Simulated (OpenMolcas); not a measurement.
# SiHF3 (SMILES F[SiH](F)F) at revTPSS/ANO-R2 (sfX2C, Cholesky decomposition)

What is the vertical ionisation energy of SiHF3 at revTPSS/ANO-R2 (sfX2C, Cholesky decomposition)? 

The results are computed with OpenMolcas 26.06.

## Step 1: The molecule

SiHF3 has 5 atoms, charge 0, and is taken as a singlet. SMILES: `F[SiH](F)F`. Geometry: relaxed at PBE0-D4/def2-TZVP.

Bond lengths: F1–Si2 1.573 Å, Si2–F3 1.573 Å, Si2–F4 1.573 Å, Si2–H5 1.461 Å. Angles: F1–Si2–F3 108.3°, F1–Si2–F4 108.3°, F3–Si2–F4 108.3°, F1–Si2–H5 110.7°, F3–Si2–H5 110.7°, F4–Si2–H5 110.7°.

## Step 2: A single-point energy at revTPSS/ANO-R2 (sfX2C, Cholesky decomposition)

Contents of job.inp:

```
&gateway
  coord
  5
  bohr
  F     -0.84489655    -0.15533549     2.81814857
  Si     0.07691185     0.00321253    -0.00340151
  F     -1.12835547     2.42149506    -1.24192801
  F     -0.93711519    -2.38729101    -1.44979788
  H      2.83345535     0.11791891    -0.12302117
  basis=ANO-R2
  group=NoSym

&seward
  medium

&scf
  ksdft=2
  1.0 MGGA_X_REVTPSS
  1.0 MGGA_C_REVTPSS
  prorbitals=0
```

Run with:

```
$ export MOLCAS_MEM=1860
$ pymolcas job.inp > job.log
```

Log:

```text
--- Start Module: gateway ---

                                              &GATEWAY

                       available to each process: 1.9 GB of memory, 1 thread

++    Symmetry information:
      ---------------------

                    Character Table for C1

                             E
                    a        1  x, y, xy, Rz, z, xz, Ry, yz, Rx, I
--

++    Basis set information:
      ----------------------

      Basis set label: F.ANO-R...4S4P2D1F.

      Electronic valence basis set:
      ------------------
      Associated Effective Charge   9.000000 au
      Associated Actual Charge      9.000000 au
      Nuclear Model: Finite nucleus - Gaussian distribution
        Gaussian exponent, Xi/bohr**(-2):  5.35469E+08

      Shell  nPrim  nBasis  Cartesian Spherical Contaminant
         s      13       4        X
         p       8       4        X
         d       4       2                 X
         f       3       1                 X

      Basis set label: SI.ANO-R...5S4P3D1F.

      Electronic valence basis set:
      ------------------
      Associated Effective Charge  14.000000 au
      Associated Actual Charge     14.000000 au
      Nuclear Model: Finite nucleus - Gaussian distribution
        Gaussian exponent, Xi/bohr**(-2):  4.34677E+08

      Shell  nPrim  nBasis  Cartesian Spherical Contaminant
         s      16       5        X
         p      11       4        X
         d       7       3                 X
         f       5       1                 X

      Basis set label: F.ANO-R...4S4P2D1F.

      Electronic valence basis set:
      ------------------
      Associated Effective Charge   9.000000 au
      Associated Actual Charge      9.000000 au
      Nuclear Model: Finite nucleus - Gaussian distribution
        Gaussian exponent, Xi/bohr**(-2):  5.35469E+08

      Shell  nPrim  nBasis  Cartesian Spherical Contaminant
         s      13       4        X
         p       8       4        X
         d       4       2                 X
         f       3       1                 X

      Basis set label: H.ANO-R...3S2P1D.

      Electronic valence basis set:
      ------------------
      Associated Effective Charge   1.000000 au
      Associated Actual Charge      1.000000 au
      Nuclear Model: Finite nucleus - Gaussian distribution
        Gaussian exponent, Xi/bohr**(-2):  2.12482E+09

      Shell  nPrim  nBasis  Cartesian Spherical Contaminant
         s       7       3        X
         p       4       2        X
         d       2       1                 X
--

++    Molecular structure info:
      -------------------------

                    ************************************************
                    **** Cartesian Coordinates / bohr, angstrom ****
                    ************************************************

     Center  Label                x              y              z                     x              y              z
        1      F1              -0.844897      -0.155335       2.818149             -0.447100      -0.082200       1.491300
        2      SI2              0.076912       0.003213      -0.003402              0.040700       0.001700      -0.001800
        3      F3              -1.128355       2.421495      -1.241928             -0.597100       1.281400      -0.657200
        4      F4              -0.937115      -2.387291      -1.449798             -0.495900      -1.263300      -0.767200
        5      H5               2.833455       0.117919      -0.123021              1.499400       0.062400      -0.065100

                    ***************************************
                    *    InterNuclear Distances / bohr    *
                    ***************************************

               1 F1            2 SI2           3 F3            4 F4            5 H5
    1 F1       0.000000
    2 SI2      2.972543        0.000000
    3 F3       4.817118        2.972324        0.000000
    4 F4       4.817208        2.972343        4.817074        0.000000
    5 H5       4.717565        2.761521        4.717453        4.717374        0.000000

                    *******************************************
                    *    InterNuclear Distances / angstrom    *
                    *******************************************

               1 F1            2 SI2           3 F3            4 F4            5 H5
    1 F1       0.000000
    2 SI2      1.573002        0.000000
    3 F3       2.549109        1.572886        0.000000
    4 F4       2.549157        1.572896        2.549086        0.000000
    5 H5       2.496428        1.461334        2.496368        2.496327        0.000000

                    **************************************
                    *    Valence Bond Angles / degree    *
                    **************************************
                          Atom centers                 Phi
                      1 F1       2 SI2      3 F3       108.25
                      1 F1       2 SI2      4 F4       108.25
                      1 F1       2 SI2      5 H5       110.66
                      3 F3       2 SI2      4 F4       108.25
                      3 F3       2 SI2      5 H5       110.67
                      4 F4       2 SI2      5 H5       110.66
--

            Nuclear Potential Energy            188.40785050 au

--- Stop Module: gateway /rc=_RC_ALL_IS_WELL_ ---

--- Start Module: seward ---

                                              &SEWARD

                       available to each process: 1.9 GB of memory, 1 thread

               SEWARD will generate:
                  Multipole Moment integrals up to order  2
                  Kinetic Energy integrals
                  Nuclear Attraction integrals (finite nuclei - Gaussian type)
                  One-Electron Hamiltonian integrals
                  Velocity integrals
                  Relativistic X2C integrals
                  Orbital angular momentum around ( -0.5848  -0.0243   0.0254 )
                  Velocity quadrupole around ( -0.5848  -0.0243   0.0254 )
                  Atomic mean-field integrals
                  Cholesky decomposed two-electron repulsion integrals
                   - CD Threshold:   1.00E-06

                   Integrals are discarded if absolute value <: 1.00E-40
                   Integral cutoff threshold is set to       <: 1.00E-40

            Nuclear Potential Energy            188.40785050 au

      Basis set specifications :
      Symmetry species         a
      Basis functions          152

--- Stop Module: seward /rc=_RC_ALL_IS_WELL_ ---
--- Module seward spent 28 seconds ---

--- Start Module: scf ---

                                                &SCF

                       available to each process: 1.9 GB of memory, 1 thread

++    Input section:
      --------------

      Header of the integral files:

      Cartesian coordinates in angstrom:
      -----------------------------------------------------
      No.  Label        X            Y            Z
      -----------------------------------------------------
       1   F1        -0.44710000  -0.08220000   1.49130000
       2   SI2        0.04070000   0.00170000  -0.00180000
       3   F3        -0.59710000   1.28140000  -0.65720000
       4   F4        -0.49590000  -1.26330000  -0.76720000
       5   H5         1.49940000   0.06240000  -0.06510000
      -----------------------------------------------------
      Nuclear repulsion energy =  188.40785050
--

++    Orbital specifications:
      -----------------------

      Symmetry species               1
                                     a
      Frozen orbitals                0
      Occupied orbitals             21
      Secondary orbitals           131
      Deleted orbitals               0
      Total number of orbitals     152
      Number of basis functions    152
--

      Molecular charge                           0.000

      Numerical integration parameters
      --------------------------------
      Radial quadrature type:                         MHL
      Size of radial grid:                            75
      Lebedev angular grid:                           29
      Angular grid pruned with the crowding factor:  3.00E+00
                                 and fading factor:  6.00E+00
      Screening threshold for integral computation:   1.00E-11
      Radial quadrature accuracy:                     1.00E-25
      Maximum batch size:                             128
      AO values are stored on disk
      The same grid will be used for all iterations.

      DFT functional specifications
      -----------------------------
      Using Libxc version: 6.2.2
      Please cite the following reference:
      S. Lehtola, C. Steigemann, M. J.T. Oliveira, and M. A.L. Marques.,  SoftwareX 7, 1–5 (2018) doi:10.1016/j.softx.2017.11.002

      * revised Tao, Perdew, Staroverov & Scuseria
        - J. P. Perdew, A. Ruzsinszky, G. I. Csonka, L. A. Constantin, and J. Sun.,  Phys. Rev. Lett. 103, 026403 (2009) doi:10.1103/PhysRevLett.103.026403
        - J. P. Perdew, A. Ruzsinszky, G. I. Csonka, L. A. Constantin, and J. Sun.,  Phys. Rev. Lett. 106, 179902 (2011) doi:10.1103/PhysRevLett.106.179902
      * revised TPSS correlation
        - J. P. Perdew, A. Ruzsinszky, G. I. Csonka, L. A. Constantin, and J. Sun.,  Phys. Rev. Lett. 103, 026403 (2009) doi:10.1103/PhysRevLett.103.026403
        - J. P. Perdew, A. Ruzsinszky, G. I. Csonka, L. A. Constantin, and J. Sun.,  Phys. Rev. Lett. 106, 179902 (2011) doi:10.1103/PhysRevLett.106.179902

++    Optimization specifications:
      ----------------------------

      SCF Algorithm: LK-Cholesky
      LK screening threshold:                     4.50E-02
      Local-Exchange (LK) algorithm.
       - the density matrix is decomposed
      D(i)-D(i-1) density differences are used
      Number of density matrices in core                 5
      Maximum number of NDDO SCF iterations            400
      Maximum number of HF SCF iterations              400
      Threshold for SCF energy change             1.00E-09
      Threshold for density matrix                1.00E-04
      Threshold for Fock matrix                   1.50E-04
      Threshold for linear dependence             1.00E-09
      Threshold at which DIIS is turned on        1.50E-01
      Maximum depth in the DIIS procedure                5
      Maximum depth in the BFGS Hessian update          30
      Threshold at which QNR/C2DIIS is turned on  7.50E-02
      Threshold for Norm(delta) (QNR/C2DIIS)      1.00E-03
      All orbitals punched on: SCFORB
--

      Input vectors read from INPORB
      Orbital file label: *Guess orbitals

++ Convergence information
                                   [...]      iterations: Energy and convergence statistics

Iter     Tot. [...]      One-elec.       Two-elec.     Energy      Max Dij or  Max Fij      DNorm      TNorm      AccCon     Time
         Energy          Energy          Energy        Change      Delta Norm                                                in Sec.
   1  -590.136834363 -1247.066622545   468.521937679   0.00E+00    3.99E-01*   1.41E-01*    9.12E+00   2.31E+02   None         1.
   2  -589.659684385 -1244.463054088   466.395519200   4.77E-01*   1.01E-01*   7.36E-02*    3.38E+00   2.31E+02   EDIIS        1.
   3  -590.644379414 -1251.349212226   472.296982310  -9.85E-01*   7.35E-02*   2.65E-02*    1.14E+00   2.32E+02   c2DIIS       1.
   4  -590.650826293 -1247.011325636   467.952648841  -6.45E-03*   1.05E-01*   2.42E-02*    6.10E-01   2.31E+02   QNRc2DIIS    1.
   5  -590.647533356 -1251.161268607   472.105884748   3.29E-03*   5.84E-02*   2.87E-02*    5.46E-01   2.32E+02   QNRc2DIIS    1.
   6  -590.660215621 -1249.149655685   470.081589561  -1.27E-02*   1.55E-02*   6.89E-03*    2.56E-01   2.32E+02   QNRc2DIIS    1.
   7  -590.661094738 -1249.022336205   469.953390964  -8.79E-04*   7.40E-04    5.00E-04*    6.91E-02   2.32E+02   QNRc2DIIS    1.
   8  -590.661096531 -1249.019778820   469.950831787  -1.79E-06*   2.93E-04    8.20E-05     7.48E-03   2.32E+02   QNRc2DIIS    1.
   9  -590.661096608 -1249.013608286   469.944661176  -7.67E-08*   8.94E-05    2.88E-05     2.64E-03   2.32E+02   QNRc2DIIS    1.
  10  -590.661096621 -1249.015155438   469.946208314  -1.37E-08*   2.26E-05    1.04E-05     8.54E-04   2.32E+02   QNRc2DIIS    1.
  11  -590.661096623 -1249.015305832   469.946358706  -1.87E-09*   2.56E-06    1.37E-06     1.06E-04   2.32E+02   QNRc2DIIS    1.
  12  -590.661096623 -1249.015278785   469.946331659  -1.97E-11    3.07E-07    1.32E-07     1.65E-05   2.32E+02   QNRc2DIIS    1.

       Convergence after  12 Iterations
--

 *****************************************************************************************************************************
 *                                             SCF/KS-DFT Program, Final results                                             *
 *                                                       Final Results                                                       *
 *****************************************************************************************************************************

::    Total KS-DFT energy                            -590.6610966231
      One-electron energy                           -1249.0152787848
      Two-electron energy                             469.9463316588
      Nuclear repulsion energy                        188.4078505028
      Kinetic energy (interpolated)                   594.1736419506
      Virial theorem                                    0.9940883522
      Total spin, S(S+1)                                0.0000000000
      Total spin, S                                     0.0000000000
      Max non-diagonal density matrix element           0.0000001661
      Max non-diagonal Fock matrix element              0.0000000260

      No orbitals printed

++    Molecular charges:
      ------------------

      Mulliken charges per centre
      ---------------------------

                F1      SI2     F3      F4      H5
      Total    9.2394 13.1865  9.2395  9.2395  1.0951

      N-E     -0.2394  0.8135 -0.2395 -0.2395 -0.0951

      Total electronic charge=   42.000000

      Total            charge=   -0.000000
--

++    Static properties:
      ------------------

      LoProp Charges per center

                   F1       SI2      F3       F4       H5
      Nuclear      9.0000  14.0000   9.0000   9.0000   1.0000
      Electronic  -9.4036 -12.7032  -9.4036  -9.4036  -1.0860

      Total       -0.4036   1.2968  -0.4036  -0.4036  -0.0860
--

++    Natural Bond Order analysis
      ---------------------------
      Based on LoProp computed density
      -------------------------------------------------------------------------------------
      Atom A       Atom B       Bond Order
        SI2          H5             0.822
      -------------------------------------------------------------------------------------
      NBO located      1.643 electrons involved in    1 bonds.
      NBO located      1.017 non-bonded electrons on atom F1
      NBO located      1.001 non-bonded electrons on atom F1
      NBO located      1.002 non-bonded electrons on atom F1
      NBO located      0.973 non-bonded electrons on atom SI2
      NBO located      1.000 non-bonded electrons on atom SI2
      NBO located      0.988 non-bonded electrons on atom SI2
      NBO located      0.993 non-bonded electrons on atom SI2
      NBO located      0.993 non-bonded electrons on atom SI2
      NBO located      1.001 non-bonded electrons on atom F3
      NBO located      1.017 non-bonded electrons on atom F3
      NBO located      1.001 non-bonded electrons on atom F4
      NBO located      1.015 non-bonded electrons on atom F4
      The remaining    9.195 electrons are to be considered as diffuse
--

++    Molecular properties:
      ---------------------

      Charge (e):
                      =   -0.0000
      Dipole Moment (debye):
      Origin of the operator (angstrom)=   -0.3095   -0.0129    0.0134
                   X=  1.1836E+00               Y=  4.9295E-02               Z= -5.1779E-02           Total=  1.1857E+00
      Quadrupole Moment (debye*angstrom):
      Origin of the operator (angstrom)=   -0.3095   -0.0129    0.0134
                  XX= -2.6095E+01              XY=  1.2552E-01              XZ= -1.3073E-01              YY= -2.9105E+01
                  YZ= -5.5388E-03              ZZ= -2.9105E+01
      In traceless form (debye*angstrom)
                  XX=  3.0092E+00              XY=  1.8828E-01              XZ= -1.9610E-01              YY= -1.5046E+00
                  YZ= -8.3082E-03              ZZ= -1.5047E+00
--

--- Stop Module: scf /rc=_RC_ALL_IS_WELL_ ---
--- Module scf spent 16 seconds ---

.##################.
.# Happy landing! #.
.##################.

    Timing: Wall=45.17 User=43.87 System=1.29
```

Wall time 46 s (1 thread of Arm Neoverse V2, shared host); peak memory 0.17 GiB.

(Part 1 of 2 ends here.)
